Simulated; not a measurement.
# NaCl: response to strain

NaCl is deformed so: x and y strained by +2 %, z held. What stress and forces result, by LAPW, PAW and all-electron datasets made for the crystal?

Program: an electronic-structure code. Level of theory: DFT PBE, scalar-relativistic. These are calculated values, not measurements.

## (1) The system as given

Symmetry: Pm-3m, No. 221, cubic system. Conventional cell: a = 2.860 Å, b = 2.860 Å, c = 2.860 Å, α = 90.00°, β = 90.00°, γ = 90.00°. Na (site symmetry m-3m) is surrounded by 8 Cl at 2.48 Å. Cl (site symmetry m-3m) is surrounded by 8 Na at 2.48 Å.

Coordinates:

```
Na Cl
1.0
     2.86000    0.00000    0.00000
     0.00000    2.86000    0.00000
     0.00000    0.00000    2.86000
Na Cl
1 1
Direct
  0.00000 0.00000 0.00000
  0.50000 0.50000 0.50000
```

Atoms are numbered in the order of the input: Na1, Cl2.

## (2) The deformed structure

Space group Pm-3m before, P4/mmm after.

## (3) All-electron LAPW

Contents of input.yaml:

```yaml
crystal:
  lattice:
    - [2.9172, 0.0, 0.0]
    - [0.0, 2.9172, 0.0]
    - [0.0, 0.0, 2.86]
  atoms:
    - { symbol: Na, position: [0.0, 0.0, 0.0] }
    - { symbol: Cl, position: [0.5, 0.5, 0.5] }
kpoints:
  mp_grid: { grid: [9, 9, 9] }
scf:
  occupations: { method: fermi_dirac, width: 0.03 }
hamiltonian:
  xc: pbe
  pseudopotentials: { kind: all_electron, lapw: { basis_error: 0.0005 } }
output:
  forces: true
  stress: true
  eigenvalues: true
```

Command:

```
dft run input.yaml --threads 1 --pin off --max-ram 2048MiB --backend cpu --events-out ev --progress --plain --runs-dir out
```

The log of the run (excerpt; [...] marks lines left out):

```text
LAPW: plane waves up to 7.775 Å⁻¹, error target 5.0e-4 eV per atom; small_component_spin mean_spin; Na in spheres of 1.273 Å, 9 of its electrons in bands, Dirac shells []; Cl in spheres of 1.237 Å, 15 of its electrons in bands, Dirac shells []
[...]
Pseudopotentials: kind: all_electron
Pseudopotential: Na, LAPW, valence charge 9, Koelling and Harmon's equation, gaussian nucleus
Pseudopotential: Cl, LAPW, valence charge 15, Koelling and Harmon's equation, gaussian nucleus
Functional definition: PBE
[...]
Crystal: 2 atoms, lattice volume = 24.339 Å³
Basis set: ecut = 230.29516735410527 eV, 187 PW (Γ), exchange–correlation at level 2
Bands: 16, of which v1, the nominal top of the filled ones, is band 12 counted from 1 (11 counted from 0)
Symmetry: 16 space group operations
Space group: P4/mmm (ITA 123), of the structure as read, at distance tolerance 2.9e-5 Å
k-points: 75 of 729
[...]
SCF iter   1: F=—  HF=-16979.809375 eV  |F-HF|=—  |Δ(HF+E_count)|=         —  Δρ=3.50e-2  dr2=4.47e-1  ethr=1.86e-3  ⟨swp⟩=2.0  Hψ=8204  notcnv=0
[...]
the basis was enlarged: its passes take 1.1 MiB over the memory plan, 1 of 1 planned eigensolver slots
[...]
SCF iter   6: F=-16979.525761 eV  HF=-16979.525761 eV  |F-HF|=1.38e-7  |Δ(HF+E_count)|=   4.59e-6  Δρ=1.75e-5  dr2=3.96e-8  ethr=5.82e-9  ⟨swp⟩=3.0  Hψ=3634  notcnv=0
[...]
SCF converged after 6 iterations
Free energy (F): -16979.525761 eV
[...]
E sigma→0 (E₀):  -16979.525761 eV
Fermi energy:    12.410305 eV
[...]
--- Forces (eV/Å), atoms counted from 1 ---
  atom   1  Na    -0.00000000     0.00000000     0.00000000
  atom   2  Cl     0.00000000    -0.00000000     0.00000000
[...]
--- Stress (GPa, compression-positive) ---
       53.876672       0.000000       0.000000
        0.000000      53.876672       0.000000
        0.000000       0.000000      58.717896
  P = ⅓ Tr σ = 55.4904 GPa (554.904 kbar)
--- Band table (eV; the first three rows and the last of 75) ---
  k-point 0: bands = ["-234.9159", "-173.8024", "-173.8024", "-173.7955", "-40.7849", "-12.6450", "-12.6450", "-12.6319", "-6.6436", "8.6656", "8.6656", "9.0083", "16.6596", "16.7443", "17.2110", "26.7017"]
[...]
```

Wall time 10 s (1 thread of Intel Xeon Platinum 8488C (Sapphire Rapids), shared host); peak memory 0.34 GiB.

This run gives: pressure 55.49 GPa; gap on the k mesh 4.67 eV (an odd mesh misses the zone boundary).

## (4) PAW on the default files

input.yaml: that of step 3 with these lines changed.

```diff
@@ -14,3 +14,3 @@
   xc: pbe
-  pseudopotentials: { kind: all_electron, lapw: { basis_error: 0.0005 } }
+  pseudopotentials: { kind: paw }
 output:
@@ -19 +19,2 @@
   eigenvalues: true
+  efg: { contact_densities: true }
```

Command:

```
dft run input.yaml --threads 1 --pin off --max-ram 2048MiB --backend cpu --events-out ev --progress --plain --runs-dir out
```

The log of the run:

```text
Engine: dft
Pseudopotentials: kind: paw
Pseudopotential: Na, paw, valence charge 9, recommended cutoff 420 eV (normal)
Pseudopotential: Cl, paw, valence charge 7, recommended cutoff 420 eV (normal)
Functional definition: PBE
  parameter kappa = 0.804
  parameter beta = 0.06672455060314922
  exchange = pbe_x(kappa = kappa, mu = beta*pi^2/3)
  correlation = pbe_c(beta = beta)
Crystal: 2 atoms, lattice volume = 24.339 Å³
Basis set: ecut = 420 eV, 461 PW (Γ), exchange–correlation on 40×40×40 points (8 copies of the dense FFT grid, shifted against one another)
Bands: 12, of which v1, the nominal top of the filled ones, is band 8 counted from 1 (7 counted from 0)
Symmetry: 16 space group operations
Space group: P4/mmm (ITA 123), of the structure as read, at distance tolerance 2.9e-5 Å
k-points: 75 of 729
Non-local potential: Na, projectors of the file, l = 0: 3, l = 1: 2, l = 2: 1
Non-local potential: Cl, projectors of the file, l = 0: 2, l = 1: 2, l = 2: 2
PAW form: soft (Blöchl's): semilocal exchange-correlation on the pseudo side does not see the compensation charge
PAW one-centre angular grid: Na, 110 points (default); XC on 64 Gauss nodes
PAW one-centre angular grid: Cl, 110 points (default); XC on 64 Gauss nodes
Initial density: superposition of atomic densities (neutral atoms: chi_scale 0, normalization atom), corrected by the library's trained network
Initial wavefunctions: pseudopotential atomic-orbital guess
Functional: x = pbe(κ = 0.804, μ = 0.2195149727645171), c = pbe(β = 0.06672455060314922)
SCF iter   1: F=—  HF=-2567.334980 eV  |F-HF|=—  |Δ(HF+E_count)|=         —  Δρ=8.96e-4  dr2=1.08e-4  ethr=1.77e-3  ⟨swp⟩=7.2  Hψ=5712  notcnv=0
preconditioner: auto → none  [insulator: Δε(μ)=4.676 eV  Ē_g=23.393 eV  σ=0.030 eV  W_gap=1.00  n_scr=6 (ndim 8)  ℏωp=28.2 eV  f_vac=0.000  D(μ)=0.00/eV (n_scr^D=0)  ε∞_Penn≈2.4]
SCF iter   2: F=—  HF=-2567.334375 eV  |F-HF|=—  |Δ(HF+E_count)|=   6.05e-4  Δρ=6.52e-4  dr2=7.47e-5  ethr=6.74e-7  ⟨swp⟩=2.6  Hψ=2175  notcnv=0
SCF iter   3: F=—  HF=-2567.334244 eV  |F-HF|=—  |Δ(HF+E_count)|=   1.30e-4  Δρ=2.87e-4  dr2=1.17e-5  ethr=4.67e-7  ⟨swp⟩=2.9  Hψ=1453  notcnv=0
SCF iter   4: F=—  HF=-2567.334238 eV  |F-HF|=—  |Δ(HF+E_count)|=   5.87e-6  Δρ=8.45e-5  dr2=1.50e-6  ethr=7.34e-8  ⟨swp⟩=2.0  Hψ=1496  notcnv=0
SCF iter   5: F=—  HF=-2567.334238 eV  |F-HF|=—  |Δ(HF+E_count)|=   6.13e-7  Δρ=2.84e-5  dr2=1.69e-7  ethr=9.35e-9  ⟨swp⟩=2.5  Hψ=1327  notcnv=0
SCF iter   6: F=-2567.334238 eV  HF=-2567.334238 eV  |F-HF|=2.70e-9  |Δ(HF+E_count)|=   7.66e-8  Δρ=3.73e-6  dr2=3.90e-9  ethr=6.25e-10  ⟨swp⟩=4.0  Hψ=2699  notcnv=0
SCF 1 converged in 6 iterations: F = -2567.334238 eV  dr2 = 3.90e-9
SCF converged after 6 iterations
Free energy (F): -2567.334238 eV
Harris-Foulkes:  -2567.334238 eV  (|F-HF|=2.70e-9)
Internal energy: -2567.334238 eV  (E = F + TS)
E sigma→0 (E₀):  -2567.334238 eV
Fermi energy:    12.054885 eV
--- Per-component energies (eV) ---
  E_band       = -132.702161
  E_kinetic    = 294.454239
  E_local      = -1174.540177  (includes V_loc(G=0)·N_el)
  E_nonlocal   = 145.427315
  E_hartree    = 408.671379
  E_xc         = -151.346448
  E_vxc        = -179.206534  (∫ρ·V_xc dr)
  E_paw        = -922.610042  (= ΣΔE_a)
  E_vpaw       = -36.179205  (= ΣTr[D̂ρ^β])
  E_aug_tail   = 0.000089  (compensation charges beyond the density's cutoff)
  E_ewald      = -1167.390595
  E_smearing   = -0.000000  (= −TS)
  E_closure    = 0.000000  (closes the sum)
  Σ components = -2567.334238   (vs F -2567.334238, Δ=0.00e0)
--- Forces (eV/Å), atoms counted from 1 ---
  atom   1  Na     0.00000000     0.00000000     0.00000000
  atom   2  Cl     0.00000000     0.00000000     0.00000000
  max |Σ_I F_I| component: 0.00e0 eV/Å
--- Stress (GPa, compression-positive) ---
       53.859923       0.000000       0.000000
        0.000000      53.859923       0.000000
        0.000000       0.000000      58.700264
  P = ⅓ Tr σ = 55.4734 GPa (554.734 kbar)
--- PAW observables at the nuclei: V_zz in 10²¹ V/m², potentials from the cell's mean, atoms counted from 1 ---
  atom   1  Na V_zz =    +0.120395   η = 0.0000   by run symmetry: allowed
            electrostatic potential = -982.544189 V   contact ρ = 5905.489263 e/Å³
  atom   2  Cl V_zz =    -1.119821   η = 0.0000   by run symmetry: allowed
            electrostatic potential = -1780.265705 V   contact ρ = 24092.620429 e/Å³
--- Band table (eV; the first three rows and the last of 75) ---
  k-point 0: bands = ["-41.1231", "-12.9806", "-12.9806", "-12.9678", "-6.9968", "8.3099", "8.3099", "8.6525", "16.3026", "16.3891", "16.8582", "26.3411"]
  k-point 1: bands = ["-41.1203", "-13.0171", "-12.9765", "-12.9765", "-6.8425", "7.7051", "8.3654", "8.3654", "16.4947", "16.6215", "18.0503", "25.7884"]
  k-point 2: bands = ["-41.1133", "-13.1373", "-12.9660", "-12.9660", "-6.4264", "5.8758", "8.5115", "8.5115", "17.0532", "17.1697", "20.5700", "24.1327"]
  k-point 74: bands = ["-41.0666", "-13.1541", "-13.1273", "-13.1249", "-3.8027", "5.0876", "5.2162", "5.2450", "16.0526", "16.1387", "16.2132", "26.8157"]
```

Run time: 3.4 s. Hardware: 1 thread of Intel Xeon Platinum 8488C (Sapphire Rapids), shared host; peak memory 0.37 GiB.

Result: pressure 55.47 GPa; gap on the k mesh 4.67 eV (an odd mesh misses the zone boundary); Vzz Na1 0.12 (η = 0.00), Cl2 -1.12 (η = 0.00) (10²¹ V/m²).

## (5) All-electron PAW on datasets made for the crystal

input.yaml: that of step 4 with these lines changed.

```diff
@@ -14,3 +14,3 @@
   xc: pbe
-  pseudopotentials: { kind: paw }
+  pseudopotentials: { kind: all_electron, datasets: crystal }
 output:
```

Command:

```
dft run input.yaml --threads 1 --pin off --max-ram 2048MiB --backend cpu --events-out ev --progress --plain --runs-dir out
```

The log of the run (excerpt; [...] marks lines left out):

```text
[...]
Pseudopotentials: kind: all_electron
Pseudopotential: Na, paw, valence charge 9, recommended cutoff 280 eV (normal), Koelling and Harmon's equation, gaussian nucleus
Pseudopotential: Cl, paw, valence charge 7, recommended cutoff 280 eV (normal), Koelling and Harmon's equation, gaussian nucleus
Functional definition: PBE
[...]
Crystal: 2 atoms, lattice volume = 24.339 Å³
Basis set: ecut = 280 eV, 251 PW (Γ), exchange–correlation on 32×32×32 points (8 copies of the dense FFT grid, shifted against one another)
Bands: 12, of which v1, the nominal top of the filled ones, is band 8 counted from 1 (7 counted from 0)
Symmetry: 16 space group operations
Space group: P4/mmm (ITA 123), of the structure as read, at distance tolerance 2.9e-5 Å
k-points: 75 of 729
[...]
--- Forces (eV/Å), atoms counted from 1 ---
  atom   1  Na    -0.00000000    -0.00000000     0.00000000
  atom   2  Cl     0.00000000     0.00000000     0.00000000
[...]
--- Stress (GPa, compression-positive) ---
       53.878476       0.000000       0.000000
        0.000000      53.878476       0.000000
        0.000000       0.000000      58.719288
  P = ⅓ Tr σ = 55.4921 GPa (554.921 kbar)
--- PAW observables at the nuclei: V_zz in 10²¹ V/m², potentials from the cell's mean, atoms counted from 1 ---
  atom   1  Na V_zz =    +0.124473   η = 0.0000   by run symmetry: allowed
            electrostatic potential = -982.416942 V   contact ρ = 5908.311061 e/Å³
  atom   2  Cl V_zz =    -1.107346   η = 0.0000   by run symmetry: allowed
            electrostatic potential = -1779.958681 V   contact ρ = 24117.479086 e/Å³
--- Band table (eV; the first three rows and the last of 75) ---
  k-point 0: bands = ["-40.7847", "-12.6448", "-12.6448", "-12.6318", "-6.6435", "8.6657", "8.6657", "9.0083", "16.6598", "16.7446"]
[...]
```

It took 8.1 s on 1 thread of Intel Xeon Platinum 8488C (Sapphire Rapids), shared host; peak memory 0.47 GiB.

Result: pressure 55.49 GPa; gap on the k mesh 4.67 eV (an odd mesh misses the zone boundary); Vzz Na1 0.12 (η = 0.00), Cl2 -1.11 (η = 0.00) (10²¹ V/m²).

## (6) Side by side

Stress (GPa, compression positive):

| method | xx | yy | zz | yz | xz | xy |
| --- | --- | --- | --- | --- | --- | --- |
| LAPW | 53.88 | 53.88 | 58.72 | 0.00 | 0.00 | 0.00 |
| PAW | 53.86 | 53.86 | 58.70 | 0.00 | 0.00 | 0.00 |
| crystal datasets | 53.88 | 53.88 | 58.72 | 0.00 | 0.00 | 0.00 |

```
          method  pressure (GPa)  gap on the k mesh (eV)  Vzz Na1 (10²¹ V/m²)  Vzz Cl2 (10²¹ V/m²)  SCF cycles, by the record's count   time
            LAPW           55.49                    4.67                    –                    –                                  6   10 s
             PAW           55.47                    4.67                 0.12                -1.12                                  6  3.4 s
crystal datasets           55.49                    4.67                 0.12                -1.11                                  8  8.1 s
```

## (7) Results

```
                                 quantity                                              value
                                 pressure  LAPW 55.49, PAW 55.47, crystal datasets 55.49 GPa
largest shear or deviatoric stress (LAPW)                                           3.23 GPa
```

What this shows: The largest part of the stress beyond the pressure is 3.23 GPa in size, in the zz component; the atoms are carried along and not relaxed. No run of the undeformed cell stands beside it, so pressure and stress hold what the given cell had before the change, as far as its symmetry allows. PAW: stress within 0.02 GPa of LAPW. Crystal datasets: stress within 0.01 GPa of LAPW.
